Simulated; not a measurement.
**Be4CN: what a guessed cell relaxes into**

Where does this trial cell of Be4CN go when cell and atoms are let free?

Method: DFT PBE, scalar-relativistic, plane waves, PAW.

## (1) Starting point

The structure is orthorhombic, space group Cmmm (No. 65). The conventional cell has a = 4.217 Å, b = 5.001 Å, c = 4.267 Å, α = 90.00°, β = 90.00°, γ = 90.00°. Be (site symmetry m2m) has 1 Be at 1.01 Å as nearest neighbours. Around Be (site symmetry m2m) lie 1 Be at 1.03 Å. C (site symmetry mmm) is surrounded by 10 Be at 2.00 to 2.19 Å. Around N (site symmetry mmm) lie 10 Be at 1.99 to 2.19 Å.

Structure file:

```xyz
6
Lattice="2.1083 -2.5004 0.0000 2.1083 2.5004 0.0000 0.0000 0.0000 4.2673" Properties=species:S:1:pos:R:3 pbc="T T T"
Be    2.1083   -0.5052    0.0000
Be    2.1083    1.9872    2.1336
Be    2.1083   -1.9872    2.1336
Be    2.1083    0.5052    0.0000
C     0.0000    0.0000    0.0000
N     2.1083    0.0000    2.1336
```

A structure generator made this guess: species swapped into a database cell of CaCeC4 (Cmmm, No. 65), with C on the Ca sites, N on the Ce sites and Be on the C sites. The dimensions are guesses.

## (2) The guess as it stands, on a coarse mesh

The input, input.yaml:

```yaml
crystal:
  lattice:
    - [2.10834104, -2.50038718, 0.0]
    - [2.10834104, 2.50038718, 0.0]
    - [0.0, 0.0, 4.26726644]
  atoms:
    - { symbol: Be, position: [0.601026, 0.398974, 0.0] }
    - { symbol: Be, position: [0.10263001, 0.89736999, 0.5] }
    - { symbol: Be, position: [0.89736999, 0.10263001, 0.5] }
    - { symbol: Be, position: [0.398974, 0.601026, 0.0] }
    - { symbol: C, position: [0.0, 0.0, 0.0] }
    - { symbol: "N", position: [0.5, 0.5, 0.5] }
basis:
  ecutwfc: 420
kpoints:
  mp_grid: { grid: [6, 6, 4] }
hamiltonian:
  xc: pbe
scf:
  occupations: { method: gaussian, width: 0.1 }
  lower_state_search: "off"
output:
  forces: true
  stress: true
  eigenvalues: true
```

Started as:

```sh
$ dft run input.yaml --threads 1 --pin off --max-ram 2048MiB --backend cpu --events-out ev --progress --plain --runs-dir out
```

What it wrote, cut to the lines that bear on the results:

```text
[...]
SCF converged after 7 iterations
Free energy (F): -977.912014 eV
[...]
E sigma→0 (E₀):  -977.908622 eV
Entropy (-TS):   -0.006783 eV (-1.130 meV/atom)
Fermi energy:    9.203297 eV
[...]
--- Forces (eV/Å), atoms counted from 1 ---
  atom   1  Be     0.00000000   -40.66974687     0.00000000
  atom   2  Be     0.00000000   -38.92829329     0.00000000
  atom   3  Be     0.00000000    38.92829329     0.00000000
  atom   4  Be     0.00000000    40.66974687     0.00000000
  atom   5  C      0.00000000     0.00000000     0.00000000
  atom   6  N     -0.00000000     0.00000000     0.00000000
[...]
--- Stress (GPa, compression-positive) ---
      -50.192659       0.000000       0.000000
        0.000000     241.876364       0.000000
        0.000000       0.000000     -50.198351
  P = ⅓ Tr σ = 47.1618 GPa (471.618 kbar)
--- Band table (eV; the first three rows and the last of 39) ---
  k-point 0: bands = ["-7.6551", "-2.6067", "0.2580", "2.9970", "4.8343", "6.4580", "6.5443", "7.7263", "8.2852", "10.5345", "10.8550", "11.9248", "14.1503", "14.6257"]
[...]
```

Wall time 3.6 s (1 thread of Arm Neoverse N1, shared host); peak memory 0.3 GiB.

The probe gives pressure 47.2 GPa, largest force 40.67 eV/Å, gap on this mesh none (metal). A cheap, loose relaxation comes first.

## (3) Rough relaxation on the coarse mesh

Changes to input.yaml since step 2:

```diff
@@ -25 +25,6 @@
   eigenvalues: true
+relax:
+  adjacent_minimum: "off"
+  f_tol: 0.04
+  max_steps: 70
+  cell: { stress_tol: 0.4 }
```

Started as:

```sh
$ dft run input.yaml --threads 1 --pin off --max-ram 2048MiB --backend cpu --events-out ev --progress --plain --runs-dir out
```

What it wrote:

```text
Warning: RAYON_NUM_THREADS=1 ignored (pool sized by the plan → 1); use --threads N
Engine: dft, aarch64-unknown-linux-gnu
Pseudopotentials: kind: paw
Pseudopotential: Be, paw, valence charge 2, recommended cutoff 420 eV (normal), Be.paw
Pseudopotential: C, paw, valence charge 4, recommended cutoff 420 eV (normal), C.paw
Pseudopotential: N, paw, valence charge 5, recommended cutoff 420 eV (normal), N.paw
Functional definition: PBE
  parameter kappa = 0.804
  parameter beta = 0.06672455060314922
  exchange = pbe_x(kappa = kappa, mu = beta*pi^2/3)
  correlation = pbe_c(beta = beta)
Crystal: 6 atoms, lattice volume = 44.991 Å³
Basis set: ecut = 420 eV, 861 PW (Γ), exchange–correlation on 48×48×60 points (8 copies of the dense FFT grid, shifted against one another)
Bands: 15, of which v1, the nominal top of the filled ones, is band 9 counted from 1 (8 counted from 0)
Symmetry: 8 space group operations
Space group: Cmmm (ITA 65), of the structure as read, at distance tolerance 3.6e-5 Å
k-points: 39 of 144
Non-local potential: Be, projectors of the file, l = 0: 2, l = 1: 2, l = 2: 1
Non-local potential: C, projectors of the file, l = 0: 2, l = 1: 2, l = 2: 1
Non-local potential: N, projectors of the file, l = 0: 2, l = 1: 2, l = 2: 1
PAW form: soft (Blöchl's): semilocal exchange-correlation on the pseudo side does not see the compensation charge
PAW one-centre angular grid: Be, 110 points (default); XC on 64 Gauss nodes
PAW one-centre angular grid: C, 110 points (default); XC on 64 Gauss nodes
PAW one-centre angular grid: N, 110 points (default); XC on 64 Gauss nodes
Initial density: superposition of atomic densities (neutral atoms: chi_scale 0, normalization atom), corrected by the library's trained network
Initial wavefunctions: pseudopotential atomic-orbital guess
Functional: x = pbe(κ = 0.804, μ = 0.2195149727645171), c = pbe(β = 0.06672455060314922)
SCF iter   1: F=—  HF=-978.367540 eV  |F-HF|=—  |Δ(HF+E_count)|=         —  Δρ=6.63e-2  dr2=2.29e0  ethr=1.77e-3  ⟨swp⟩=6.7  Hψ=4258  notcnv=0  defer=2
preconditioner: auto → none  [metal: Δε(μ)=0.023 eV  Ē_g=10.627 eV  σ=0.100 eV  W_gap=0.13  n_scr=6 (ndim 8)  ℏωp=22.8 eV  f_vac=0.000  D(μ)=1.50/eV (n_scr^D=14)  sad-step TF]
SCF iter   2: F=—  HF=-978.045920 eV  |F-HF|=—  |Δ(HF+E_count)|=   3.22e-1  Δρ=3.76e-2  dr2=7.54e-1  ethr=1.77e-3  ⟨swp⟩=2.8  Hψ=1319  notcnv=0  defer=59
SCF iter   3: F=—  HF=-977.912800 eV  |F-HF|=—  |Δ(HF+E_count)|=   1.33e-1  Δρ=3.45e-3  dr2=5.34e-3  ethr=1.77e-3  ⟨swp⟩=2.0  Hψ=973  notcnv=0  defer=59
SCF iter   4: F=—  HF=-977.912037 eV  |F-HF|=—  |Δ(HF+E_count)|=   7.63e-4  Δρ=1.11e-3  dr2=6.59e-4  ethr=3.14e-5  ⟨swp⟩=2.4  Hψ=1099  notcnv=0  defer=57
SCF iter   5: F=—  HF=-977.911921 eV  |F-HF|=—  |Δ(HF+E_count)|=   1.16e-4  Δρ=2.60e-4  dr2=3.45e-5  ethr=3.87e-6  ⟨swp⟩=2.2  Hψ=790  notcnv=0  defer=57
SCF iter   6: F=—  HF=-977.912014 eV  |F-HF|=—  |Δ(HF+E_count)|=   9.27e-5  Δρ=4.28e-5  dr2=7.98e-7  ethr=2.03e-7  ⟨swp⟩=2.4  Hψ=752  notcnv=0  defer=57
SCF iter   7: F=-977.912014 eV  HF=-977.912014 eV  |F-HF|=8.90e-9  |Δ(HF+E_count)|=   9.20e-8  Δρ=1.00e-5  dr2=1.96e-8  ethr=5.88e-10  ⟨swp⟩=10.4  Hψ=2999  notcnv=0
SCF 1 converged in 7 iterations: F = -977.912014 eV  dr2 = 1.96e-8
relax step   1: F+E_penalty+E_count = -977.91201368 eV  Δ(F+E_penalty+E_count) = +0.000e0 eV  max|allowed force component| = 4.067e1 eV/Å  Δτ_max = 0.0000 Å  P = +47.162 GPa  Ω = 44.991 Å³  (7 SCF iters, dr2 threshold 1.00e-7 eV, accepted)
Crystal: 6 atoms, lattice volume = 40.915 Å³
Basis set: ecut = 420 eV, 819 PW (Γ), exchange–correlation on 48×48×60 points (8 copies of the dense FFT grid, shifted against one another)
Initial density: handed on by an earlier stage of this run
Initial wavefunctions: those handed on with the density
iter 1 solved again at ethr=1.33e-3 eV; its pass at ethr=3.10e-3 eV (dr2=2.27e-1 eV) is discarded
SCF iter   1: F=—  HF=-993.101426 eV  |F-HF|=—  |Δ(HF+E_count)|=         —  Δρ=2.46e-2  dr2=2.22e-1  ethr=1.33e-3  ⟨swp⟩=1.0  Hψ=4640  notcnv=0
preconditioner: auto → none  [insulator: Δε(μ)=0.127 eV  Ē_g=12.054 eV  σ=0.100 eV  W_gap=0.57  n_scr=6 (ndim 8)  ℏωp=23.9 eV  f_vac=0.000  D(μ)=0.71/eV (n_scr^D=2)  ε∞_Penn≈4.9]
SCF iter   2: F=—  HF=-993.053132 eV  |F-HF|=—  |Δ(HF+E_count)|=   4.83e-2  Δρ=8.67e-3  dr2=1.37e-2  ethr=1.30e-3  ⟨swp⟩=2.4  Hψ=1035  notcnv=0
SCF iter   3: F=—  HF=-993.052416 eV  |F-HF|=—  |Δ(HF+E_count)|=   7.16e-4  Δρ=2.71e-3  dr2=1.02e-3  ethr=8.05e-5  ⟨swp⟩=1.4  Hψ=826  notcnv=0
SCF iter   4: F=—  HF=-993.052546 eV  |F-HF|=—  |Δ(HF+E_count)|=   1.30e-4  Δρ=2.59e-4  dr2=1.31e-5  ethr=6.01e-6  ⟨swp⟩=2.0  Hψ=841  notcnv=0
SCF iter   5: F=—  HF=-993.052374 eV  |F-HF|=—  |Δ(HF+E_count)|=   1.72e-4  Δρ=5.46e-5  dr2=1.70e-6  ethr=7.73e-8  ⟨swp⟩=2.5  Hψ=807  notcnv=0
SCF iter   6: F=-993.052374 eV  HF=-993.052374 eV  |F-HF|=7.82e-9  |Δ(HF+E_count)|=   3.30e-7  Δρ=1.08e-5  dr2=3.05e-8  ethr=3.53e-9  ⟨swp⟩=6.1  Hψ=2668  notcnv=0
SCF 2 converged in 6 iterations: F = -993.052374 eV  dr2 = 3.05e-8
relax step   2: F+E_penalty+E_count = -993.05237395 eV  Δ(F+E_penalty+E_count) = -1.514e1 eV  max|allowed force component| = 2.084e1 eV/Å  Δτ_max = 0.1177 Å  P = +36.723 GPa  Ω = 40.915 Å³  energy of the carried Pulay correction = +8.967e-3 eV  (6 SCF iters, dr2 threshold 6.00e-7 eV, accepted)
Crystal: 6 atoms, lattice volume = 38.317 Å³
Basis set: ecut = 420 eV, 767 PW (Γ), exchange–correlation on 48×48×60 points (8 copies of the dense FFT grid, shifted against one another)
iter 1 solved again at ethr=1.60e-3 eV; its pass at ethr=3.10e-3 eV (dr2=2.72e-1 eV) is discarded
SCF iter   1: F=—  HF=-1000.164671 eV  |F-HF|=—  |Δ(HF+E_count)|=         —  Δρ=2.76e-2  dr2=2.71e-1  ethr=1.60e-3  ⟨swp⟩=1.0  Hψ=4328  notcnv=0
preconditioner: auto → none  [metal: Δε(μ)=0.072 eV  Ē_g=12.651 eV  σ=0.100 eV  W_gap=0.38  n_scr=6 (ndim 8)  ℏωp=24.7 eV  f_vac=0.000  D(μ)=1.54/eV (n_scr^D=16)]
SCF iter   2: F=—  HF=-1000.090718 eV  |F-HF|=—  |Δ(HF+E_count)|=   7.40e-2  Δρ=7.97e-3  dr2=1.13e-2  ethr=1.60e-3  ⟨swp⟩=2.9  Hψ=1047  notcnv=0
SCF iter   3: F=—  HF=-1000.089755 eV  |F-HF|=—  |Δ(HF+E_count)|=   9.63e-4  Δρ=2.33e-3  dr2=6.03e-4  ethr=6.62e-5  ⟨swp⟩=1.2  Hψ=759  notcnv=0  defer=1
SCF iter   4: F=—  HF=-1000.089918 eV  |F-HF|=—  |Δ(HF+E_count)|=   1.62e-4  Δρ=2.17e-4  dr2=2.83e-5  ethr=3.54e-6  ⟨swp⟩=1.5  Hψ=668  notcnv=0  defer=1
SCF iter   5: F=—  HF=-1000.089966 eV  |F-HF|=—  |Δ(HF+E_count)|=   4.86e-5  Δρ=5.98e-5  dr2=9.89e-7  ethr=1.67e-7  ⟨swp⟩=2.3  Hψ=818  notcnv=0  defer=1
SCF iter   6: F=-1000.089966 eV  HF=-1000.089966 eV  |F-HF|=1.48e-8  |Δ(HF+E_count)|=   1.60e-7  Δρ=8.66e-6  dr2=2.73e-8  ethr=3.53e-9  ⟨swp⟩=5.9  Hψ=2591  notcnv=0
SCF 3 converged in 6 iterations: F = -1000.089966 eV  dr2 = 2.73e-8
relax step   3: F+E_penalty+E_count = -1000.08996613 eV  Δ(F+E_penalty+E_count) = -7.038e0 eV  max|allowed force component| = 6.756e0 eV/Å  Δτ_max = 0.1119 Å  P = +23.834 GPa  Ω = 38.317 Å³  energy of the carried Pulay correction = +1.514e-2 eV  (6 SCF iters, dr2 threshold 6.00e-7 eV, accepted)
[... from here on, the SCF cycles and remarks between the steps are left out ...]
relax step   4: F+E_penalty+E_count = -1001.38367342 eV  Δ(F+E_penalty+E_count) = -1.294e0 eV  max|allowed force component| = 3.469e0 eV/Å  Δτ_max = 0.0600 Å  P = +13.967 GPa  Ω = 39.244 Å³  energy of the carried Pulay correction = +1.289e-2 eV  (6 SCF iters, dr2 threshold 6.00e-7 eV, accepted)
relax step   5: F+E_penalty+E_count = -1002.25480999 eV  Δ(F+E_penalty+E_count) = -8.711e-1 eV  max|allowed force component| = 1.242e0 eV/Å  Δτ_max = 0.0902 Å  P = +7.231 GPa  Ω = 41.949 Å³  energy of the carried Pulay correction = +6.613e-3 eV  (6 SCF iters, dr2 threshold 6.00e-7 eV, accepted)
relax step   6: F+E_penalty+E_count = -1002.35984827 eV  Δ(F+E_penalty+E_count) = -1.050e-1 eV  max|allowed force component| = 4.529e-1 eV/Å  Δτ_max = 0.0318 Å  P = +2.926 GPa  Ω = 43.467 Å³  energy of the carried Pulay correction = +3.255e-3 eV  (6 SCF iters, dr2 threshold 6.00e-7 eV, accepted)
relax step   7: F+E_penalty+E_count = -1002.38291265 eV  Δ(F+E_penalty+E_count) = -2.306e-2 eV  max|allowed force component| = 2.070e-2 eV/Å  Δτ_max = 0.0229 Å  P = -1.047 GPa  Ω = 45.155 Å³  energy of the carried Pulay correction = -3.437e-4 eV  (6 SCF iters, dr2 threshold 6.00e-7 eV, accepted)
relax step   8: F+E_penalty+E_count = -1002.38605649 eV  Δ(F+E_penalty+E_count) = -3.144e-3 eV  max|allowed force component| = 3.451e-2 eV/Å  Δτ_max = 0.0017 Å  P = -0.167 GPa  Ω = 44.765 Å³  energy of the carried Pulay correction = +4.755e-4 eV  (6 SCF iters, dr2 threshold 6.00e-7 eV, accepted)
relax step   9: F+E_penalty+E_count = -1002.38849551 eV  Δ(F+E_penalty+E_count) = -2.439e-3 eV  max|allowed force component| = 3.606e-2 eV/Å  Δτ_max = 0.0000 Å  P = -0.102 GPa  Ω = 44.765 Å³  stress off target by 5.22e-1 GPa  SCF on the basis re-selected at this cell (its energy is not comparable with the rows above)  (6 SCF iters)
relax step  10: F+E_penalty+E_count = -1002.38914855 eV  Δ(F+E_penalty+E_count) = -6.530e-4 eV  max|allowed force component| = 3.292e-2 eV/Å  Δτ_max = 0.0035 Å  P = -0.107 GPa  Ω = 44.714 Å³  energy of the carried Pulay correction = +8.860e-5 eV  (6 SCF iters, dr2 threshold 6.00e-7 eV, accepted)
iter 1 solved again at ethr=7.14e-7 eV; its pass at ethr=3.10e-3 eV (dr2=1.21e-4 eV) is discarded
SCF iter   1: F=—  HF=-1002.388890 eV  |F-HF|=—  |Δ(HF+E_count)|=         —  Δρ=3.13e-5  dr2=4.26e-8  ethr=7.14e-7  ⟨swp⟩=2.1  Hψ=4651  notcnv=0
eigensolver tolerance schedule: the retry pair's looser diagonalisation over-reported the residual by 2849.03 of it (diagonalisation noise at 1.91 of the residual, at the tolerance the schedule requests for it); recorded, not acted on — ethr = c·dr2/N_el stays at c = 1.0e-1
preconditioner: auto → none  [insulator: Δε(μ)=0.109 eV  Ē_g=11.436 eV  σ=0.100 eV  W_gap=0.56  n_scr=6 (ndim 8)  ℏωp=22.9 eV  f_vac=0.000  D(μ)=0.48/eV (n_scr^D=0)  ε∞_Penn≈5.0]
SCF iter   2: F=—  HF=-1002.389059 eV  |F-HF|=—  |Δ(HF+E_count)|=   1.68e-4  Δρ=1.56e-5  dr2=1.02e-8  ethr=2.50e-10  ⟨swp⟩=2.1  Hψ=926  notcnv=0
iter 3 did not close the SCF: its close was put off for the readings that it lacked (scf_convergence_deferred on its scf_iter line)
SCF iter   3: F=-1002.389059 eV  HF=-1002.389059 eV  |F-HF|=1.59e-10  |Δ(HF+E_count)|=   7.68e-8  Δρ=1.72e-6  dr2=8.09e-10  ethr=6.00e-11  ⟨swp⟩=2.0  Hψ=921  notcnv=0
iter 4 did not close the SCF: its close was put off for the readings that it lacked (scf_convergence_deferred on its scf_iter line)
SCF iter   4: F=-1002.389059 eV  HF=-1002.389059 eV  |F-HF|=1.48e-11  |Δ(HF+E_count)|=  5.18e-10  Δρ=3.87e-7  dr2=3.38e-11  ethr=4.76e-12  ⟨swp⟩=2.4  Hψ=906  notcnv=0
iter 5 did not close the SCF: its close was put off for the readings that it lacked (scf_convergence_deferred on its scf_iter line)
SCF iter   5: F=-1002.389059 eV  HF=-1002.389059 eV  |F-HF|=1.93e-12  |Δ(HF+E_count)|=  2.06e-11  Δρ=1.43e-7  dr2=4.52e-12  ethr=1.00e-12  ⟨swp⟩=1.0  Hψ=585  notcnv=0
SCF iter   6: F=-1002.389059 eV  HF=-1002.389059 eV  |F-HF|=1.14e-13  |Δ(HF+E_count)|=  3.30e-12  Δρ=1.76e-8  dr2=4.66e-14  ethr=1.00e-12  ⟨swp⟩=1.0  Hψ=1326  notcnv=0
SCF 11 converged in 6 iterations: F = -1002.389059 eV  dr2 = 4.66e-14
relax step  11: F+E_penalty+E_count = -1002.38905878 eV  Δ(F+E_penalty+E_count) = +8.977e-5 eV  max|allowed force component| = 3.288e-2 eV/Å  Δτ_max = 0.0000 Å  P = -0.109 GPa  Ω = 44.714 Å³  stress off target by 2.10e-1 GPa  SCF on the basis re-selected at this cell (its energy is not comparable with the rows above)  (6 SCF iters)
basis re-selected at this cell: Δ(F+E_penalty+E_count) = +8.977e-5 eV, ΔP = -0.002 GPa vs the last step (what re-selecting the basis moved, of the pressure what is left beyond the Pulay correction that the steps carried, after the strain that the cell walked since its last selection, with what the two solves' SCF thresholds leave and, on support functions, any second-order correction that the steps lacked; it is no measure of the basis error at this ecutwfc). This SCF's stress stands 2.10e-1 GPa from its target on what of the cell is left free (relax.cell.stress_tol is 4.00e-1 GPa) and its largest allowed force component is 3.29e-2 eV/Å (relax.f_tol is 4.00e-2 eV/Å): within both
SCF converged after 6 iterations
Free energy (F): -1002.389059 eV
Harris-Foulkes:  -1002.389059 eV  (|F-HF|=1.14e-13)
Internal energy: -1002.386682 eV  (E = F + TS)
E sigma→0 (E₀):  -1002.387871 eV
Entropy (-TS):   -0.002376 eV (-0.396 meV/atom)
Fermi energy:    9.706430 eV
--- Per-component energies (eV) ---
  E_band       = 35.616740
  E_kinetic    = 298.759144
  E_local      = -287.618064  (includes V_loc(G=0)·N_el)
  E_nonlocal   = 91.754818
  E_hartree    = 90.286886
  E_xc         = -185.963283
  E_vxc        = -217.533262  (∫ρ·V_xc dr)
  E_paw        = -463.896122  (= ΣΔE_a)
  E_vpaw       = -30.319762  (= ΣTr[D̂ρ^β])
  E_aug_tail   = 0.000094  (compensation charges beyond the density's cutoff)
  E_ewald      = -545.710155
  E_smearing   = -0.002376  (= −TS)
  E_closure    = 0.000000  (closes the sum)
  Σ components = -1002.389059   (vs F -1002.389059, Δ=0.00e0)
--- Forces (eV/Å), atoms counted from 1 ---
  atom   1  Be     0.00000000     0.00121417     0.00000000
  atom   2  Be     0.00000000    -0.03287637     0.00000000
  atom   3  Be    -0.00000000     0.03287637    -0.00000000
  atom   4  Be    -0.00000000    -0.00121417    -0.00000000
  atom   5  C     -0.00000000     0.00000000     0.00000000
  atom   6  N      0.00000000    -0.00000000     0.00000000
  max |Σ_I F_I| component: 2.78e-17 eV/Å
--- Stress (GPa, compression-positive) ---
       -0.210286      -0.000000      -0.000000
       -0.000000       0.011843       0.000000
       -0.000000       0.000000      -0.129270
  P = ⅓ Tr σ = -0.1092 GPa (-1.092 kbar)
--- Band table (eV; the first three rows and the last of 39) ---
  k-point 0: bands = ["-7.8398", "-2.9446", "0.9848", "3.7331", "4.9320", "6.0533", "7.7291", "7.9293", "8.1581", "8.5625", "9.6124", "12.3402", "13.4293", "13.9919", "16.2660"]
  k-point 1: bands = ["-7.6907", "-3.6500", "2.1031", "3.7247", "5.1460", "5.9779", "6.4245", "7.7620", "8.1554", "8.8638", "11.2175", "11.5501", "13.2662", "14.7392", "15.6374"]
  k-point 2: bands = ["-7.5124", "-4.2355", "3.7168", "3.8241", "4.5340", "5.4338", "5.9068", "7.3022", "9.1864", "9.6484", "10.7404", "11.0745", "14.0529", "14.1037", "16.5151"]
  k-point 38: bands = ["-6.5382", "-2.1882", "0.5593", "1.6000", "2.1991", "3.2512", "4.4767", "5.0982", "11.6585", "11.7313", "12.9525", "13.1221", "14.9573", "15.5227", "16.3301"]
--- Relaxed structure (9 steps of the walk, 9 accepted, 2 SCFs on fresh bases) ---
  F+E_penalty+E_count = -1002.38905878 eV   max|allowed force component| = 3.288e-2 eV/Å   (the final SCF, on the basis selected at the relaxed cell)
  cell:  # Å, volume = 44.7142 Å³
    - [1.97364075957942, -2.6088144543905187, 0.0]
    - [1.97364075957942, 2.6088144543905187, 0.0]
    - [0.0, 0.0, 4.342139151497005]
  atoms:
    - { symbol: Be, position: [0.6803827982178474, 0.3196172017821525, 0.0] }
    - { symbol: Be, position: [0.1876729101253553, 0.8123270898746446, 0.5] }
    - { symbol: Be, position: [0.8123270898746446, 0.1876729101253553, 0.5] }
    - { symbol: Be, position: [0.3196172017821525, 0.6803827982178474, 0.0] }
    - { symbol: C, position: [-2.7100857148183986e-21, 2.710085714819472e-21, 0.0] }
    - { symbol: N, position: [0.49999999999999994, 0.49999999999999994, 0.5] }
```

Run time: 39 s. Hardware: 1 thread of Arm Neoverse N1, shared host; peak memory 0.32 GiB.

Step by step:

| step | energy from step 1 (eV/cell) | largest force component (eV/Å) | pressure (GPa) | volume (Å³) |
| --- | --- | --- | --- | --- |
| 1 | 0.0000 | 40.6697 | 47.16 | 44.99 |
| 2 | -15.1404 | 20.8356 | 36.72 | 40.91 |
| 3 | -22.1780 | 6.7558 | 23.83 | 38.32 |
| 4 | -23.4717 | 3.4692 | 13.97 | 39.24 |
| 5 | -24.3428 | 1.2416 | 7.23 | 41.95 |
| 6 | -24.4478 | 0.4529 | 2.93 | 43.47 |
| 7 | -24.4709 | 0.0207 | -1.05 | 45.16 |
| 8 | -24.4740 | 0.0345 | -0.17 | 44.77 |
| 9 | -24.4765 | 0.0361 | -0.10 | 44.77 |
| 10 | -24.4771 | 0.0329 | -0.11 | 44.71 |
| 11 | -24.4770 | 0.0329 | -0.11 | 44.71 |

Step 1 is the start. Steps 9, 11 each repeat the geometry before them on a plane-wave basis chosen anew, so the energy can jump there without any move.

Lengths and angles in the start's conventional setting:

|  | before | after | change |
| --- | --- | --- | --- |
| a (Å) | 4.217 | 3.947 | -6.4 % |
| b (Å) | 5.001 | 5.218 | +4.3 % |
| c (Å) | 4.267 | 4.342 | +1.8 % |
| volume (Å³/atom) | 7.50 | 7.45 | -0.6 % |
| shortest distance (Å) | 1.010 | 1.630 | +61.3 % |
| space group (0.01 Å) | Cmmm | Cmmm | same |

The run keeps the 8 symmetry operations of the start, so it could not have lowered the symmetry.

[end of part 1 of 3]
